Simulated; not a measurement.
# Be: response to strain

Be is deformed so: zz strain of -3 %. What stress and forces result, by LAPW, PAW and all-electron datasets made for the crystal?

Method: DFT PBE, scalar-relativistic.

## (1) The system as given

It takes space group Im-3m (No. 229, cubic). Conventional cell: a = 2.506 Å, b = 2.506 Å, c = 2.506 Å, α = 90.00°, β = 90.00°, γ = 90.00°. Be (site symmetry m-3m) is surrounded by 8 Be at 2.17 Å.

Coordinates:

```xyz
1
Lattice="-1.2531 1.2531 1.2531 1.2531 -1.2531 1.2531 1.2531 1.2531 -1.2531" Properties=species:S:1:pos:R:3 pbc="T T T"
Be    0.0000    0.0000    0.0000
```

## (2) After the deformation

Space group Im-3m before, I4/mmm after.

## (3) LAPW, all electrons

File input.yaml:

```yaml
crystal:
  lattice:
    - [-1.2531209513, 1.2531209513, 1.2155273228]
    - [1.2531209513, -1.2531209513, 1.2155273228]
    - [1.2531209513, 1.2531209513, -1.2155273228]
  atoms:
    - { symbol: Be, position: [0.0, 0.0, 0.0] }
kpoints:
  mp_grid: { grid: [23, 23, 23] }
  band_path:
    path:
      - [0.0, 0.0, 0.0]
      - [0.0, 0.0, 0.5]
      - [-0.5, 0.5, 0.5]
      - [0.0, 0.0, 0.0]
      - [0.485225, 0.485225, -0.485225]
      - [-0.485225, 0.514775, 0.485225]
      - [-0.5, 0.5, 0.5]
      - [0.0, 0.0, 0.5]
      - [0.25, 0.25, 0.25]
    npoints: 5
scf:
  occupations: { method: fermi_dirac, width: 0.03 }
hamiltonian:
  xc: pbe
  pseudopotentials: { kind: all_electron, lapw: { basis_error: 0.00025 } }
output:
  forces: true
  stress: true
  eigenvalues: true
```

Command:

```bash
$ dft run input.yaml --threads 1 --pin off --max-ram 3072MiB --backend cpu --events-out ev --progress --plain --runs-dir out
```

Log, cut to the lines that bear on the results:

```text
LAPW: plane waves up to 7.276 Å⁻¹, error target 2.5e-4 eV per atom; small_component_spin mean_spin; Be in spheres of 1.074 Å, 4 of its electrons in bands, Dirac shells []
[...]
Pseudopotentials: kind: all_electron
Pseudopotential: Be, LAPW, valence charge 4, Koelling and Harmon's equation, gaussian nucleus
Functional definition: PBE
[...]
Crystal: 1 atoms, lattice volume = 7.635 Å³
Basis set: ecut = 201.70575323085345 eV, 55 PW (Γ), exchange–correlation at level 2
Bands: 6, of which v1, the nominal top of the filled ones, is band 2 counted from 1 (1 counted from 0)
Symmetry: 16 space group operations
Space group: I4/mmm (ITA 139), of the structure as read, at distance tolerance 2.0e-5 Å
k-points: 936 of 12167
[...]
SCF iter   1: F=—  HF=-401.814472 eV  |F-HF|=—  |Δ(HF+E_count)|=         —  Δρ=3.64e-3  dr2=4.62e-4  ethr=1.15e-5  ⟨swp⟩=3.9  Hψ=52687  notcnv=0
[...]
SCF iter   4: F=-401.809069 eV  HF=-401.809069 eV  |F-HF|=9.21e-9  |Δ(HF+E_count)|=   4.50e-6  Δρ=1.04e-5  dr2=3.70e-9  ethr=2.38e-8  ⟨swp⟩=2.0  Hψ=15621  notcnv=0
[...]
NSCF: frozen V_eff on 41 k-points
SCF converged after 4 iterations
Free energy (F): -401.809069 eV
[...]
E sigma→0 (E₀):  -401.808874 eV
Entropy (-TS):   -0.000392 eV (-0.392 meV/atom)
Fermi energy:    9.804311 eV
[...]
--- Forces (eV/Å), atoms counted from 1 ---
  atom   1  Be     0.00000000     0.00000000     0.00000000
[...]
--- Stress (GPa, compression-positive) ---
        2.522410       0.000000       0.000000
        0.000000       2.522410       0.000000
        0.000000       0.000000       4.113654
  P = ⅓ Tr σ = 3.0528 GPa (30.528 kbar)
--- Band table (eV; the first three rows and the last of 936) ---
  k-point 0: bands = ["-91.0963", "-2.5788", "29.5581", "29.5581", "29.8613", "40.2327"]
[...]
```

Wall time 16 s (1 thread of Arm Neoverse V1, shared host); peak memory 0.36 GiB.

Result: pressure 3.05 GPa; no gap.

## (4) PAW on the default files

File input.yaml:

```yaml
crystal:
  lattice:
    - [-1.2531209513, 1.2531209513, 1.2155273228]
    - [1.2531209513, -1.2531209513, 1.2155273228]
    - [1.2531209513, 1.2531209513, -1.2155273228]
  atoms:
    - { symbol: Be, position: [0.0, 0.0, 0.0] }
kpoints:
  mp_grid: { grid: [23, 23, 23] }
scf:
  occupations: { method: fermi_dirac, width: 0.03 }
hamiltonian:
  xc: pbe
  pseudopotentials: { kind: paw }
output:
  forces: true
  stress: true
  eigenvalues: true
  efg: { contact_densities: true }
```

Command:

```bash
$ dft run input.yaml --threads 1 --pin off --max-ram 3072MiB --backend cpu --events-out ev --progress --plain --runs-dir out
```

Log, cut to the lines that bear on the results:

```text
[...]
Pseudopotentials: kind: paw
Pseudopotential: Be, paw, valence charge 2, recommended cutoff 420 eV (normal)
[... 1 set-up line as earlier in the session ...]
[...]
Crystal: 1 atoms, lattice volume = 7.635 Å³
Basis set: ecut = 420 eV, 141 PW (Γ), exchange–correlation on 30×30×30 points (8 copies of the dense FFT grid, shifted against one another)
Bands: 5, of which v1, the nominal top of the filled ones, is band 1 counted from 1 (0 counted from 0)
[... 2 set-up lines as earlier in the session ...]
k-points: 936 of 12167
[...]
SCF iter   1: F=—  HF=-92.660568 eV  |F-HF|=—  |Δ(HF+E_count)|=         —  Δρ=6.22e-4  dr2=1.24e-5  ethr=1.77e-3  ⟨swp⟩=4.4  Hψ=43912  notcnv=0
[...]
SCF iter   6: F=-92.660584 eV  HF=-92.660584 eV  |F-HF|=7.11e-14  |Δ(HF+E_count)|=  6.11e-13  Δρ=2.11e-8  dr2=1.26e-14  ethr=1.00e-12  ⟨swp⟩=1.0  Hψ=11440  notcnv=0
[...]
SCF converged after 6 iterations
Free energy (F): -92.660584 eV
[...]
E sigma→0 (E₀):  -92.660389 eV
Entropy (-TS):   -0.000391 eV (-0.391 meV/atom)
Fermi energy:    9.296079 eV
[...]
--- Forces (eV/Å), atoms counted from 1 ---
  atom   1  Be     0.00000000     0.00000000    -0.00000000
[...]
--- Stress (GPa, compression-positive) ---
        2.560788      -0.000000      -0.000000
       -0.000000       2.560788       0.000000
        0.000000      -0.000000       4.150006
  P = ⅓ Tr σ = 3.0905 GPa (30.905 kbar)
--- PAW observables at the nuclei: V_zz in 10²¹ V/m², potentials from the cell's mean, atoms counted from 1 ---
  atom   1  Be V_zz =    -0.031053   η = 0.0000   by run symmetry: allowed
            electrostatic potential = -242.951368 V   contact ρ = 238.394266 e/Å³
--- Band table (eV; the first three rows and the last of 936) ---
  k-point 0: bands = ["-3.0870", "29.0504", "29.0504", "29.3532", "39.6830"]
[...]
```

It took 3.9 s on 1 thread of Arm Neoverse V1, shared host; peak memory 0.33 GiB.

Read from it: pressure 3.09 GPa; no gap; Vzz Be -0.03 (η = 0.00) (10²¹ V/m²).

## (5) All-electron PAW on datasets made for the crystal

input.yaml, as its differences from that of step 4:

```diff
@@ -13,3 +13,3 @@
   xc: pbe
-  pseudopotentials: { kind: paw }
+  pseudopotentials: { kind: all_electron, datasets: crystal }
 output:
```

Command:

```bash
$ dft run input.yaml --threads 1 --pin off --max-ram 3072MiB --backend cpu --events-out ev --progress --plain --runs-dir out
```

Log, cut to the lines that bear on the results:

```text
[...]
[... 1 set-up line as earlier in the session ...]
Pseudopotential: Be, paw, valence charge 2, recommended cutoff 240 eV (normal), Koelling and Harmon's equation, gaussian nucleus
[... 1 set-up line as earlier in the session ...]
[...]
Crystal: 1 atoms, lattice volume = 7.635 Å³
Basis set: ecut = 240 eV, 63 PW (Γ), exchange–correlation on 24×24×24 points (8 copies of the dense FFT grid, shifted against one another)
Bands: 5, of which v1, the nominal top of the filled ones, is band 1 counted from 1 (0 counted from 0)
[... 2 set-up lines as earlier in the session ...]
k-points: 936 of 12167
[...]
SCF iter   1: F=—  HF=-401.653203 eV  |F-HF|=—  |Δ(HF+E_count)|=         —  Δρ=2.03e-2  dr2=8.81e-3  ethr=4.51e-4  ⟨swp⟩=2.9  Hψ=29963  notcnv=0
[...]
Past the cutoffs: a stress includes 0.0002 GPa for waves and charges beyond them, in addition to the slope of what the spheres take
In the spheres:  the bands' charges fall short by 1.7e-7 e at most (sound up to 1e-3)
Fermi energy:    9.804276 eV
[...]
  The terms above E_closure are by the made datasets' own strengths, without shells solved beside the bands.
--- Forces (eV/Å), atoms counted from 1 ---
  atom   1  Be     0.00000000     0.00000000     0.00000000
[...]
--- Stress (GPa, compression-positive) ---
        2.520847       0.000000       0.000000
        0.000000       2.520847      -0.000000
        0.000000      -0.000000       4.111070
  P = ⅓ Tr σ = 3.0509 GPa (30.509 kbar)
--- PAW observables at the nuclei: V_zz in 10²¹ V/m², potentials from the cell's mean, atoms counted from 1 ---
  atom   1  Be V_zz =    -0.031345   η = 0.0000   by run symmetry: allowed
            electrostatic potential = -242.952417 V   contact ρ = 238.426829 e/Å³
--- Band table (eV; the first three rows and the last of 936) ---
  k-point 0: bands = ["-2.5788", "29.5580", "29.5580"]
[...]
```

It took 12 s on 1 thread of Arm Neoverse V1, shared host; peak memory 0.33 GiB.

In short: pressure 3.05 GPa; no gap; Vzz Be -0.03 (η = 0.00) (10²¹ V/m²).

## (6) Stress and forces compared

Stress (GPa, compression positive):

```tsv
method	xx	yy	zz	yz	xz	xy
LAPW	2.52	2.52	4.11	0.00	0.00	0.00
PAW	2.56	2.56	4.15	0.00	0.00	0.00
crystal datasets	2.52	2.52	4.11	0.00	0.00	0.00
```

| method | pressure (GPa) | Vzz Be (10²¹ V/m²) | SCF cycles, all passes |
| --- | --- | --- | --- |
| LAPW | 3.05 | – | 4 |
| PAW | 3.09 | -0.03 | 6 |
| crystal datasets | 3.05 | -0.03 | 5 |

## (7) What came out

| quantity | value |
| --- | --- |
| pressure | LAPW 3.05, PAW 3.09, crystal datasets 3.05 GPa |
| largest shear or deviatoric stress (LAPW) | 1.06 GPa |

The largest part of the stress beyond the pressure is 1.06 GPa in size, in the zz component. No run of the undeformed cell stands beside it, so the pressure holds what the given cell had before the change. PAW: stress within 0.04 GPa of LAPW. Crystal datasets: stress within 0.01 GPa of LAPW.
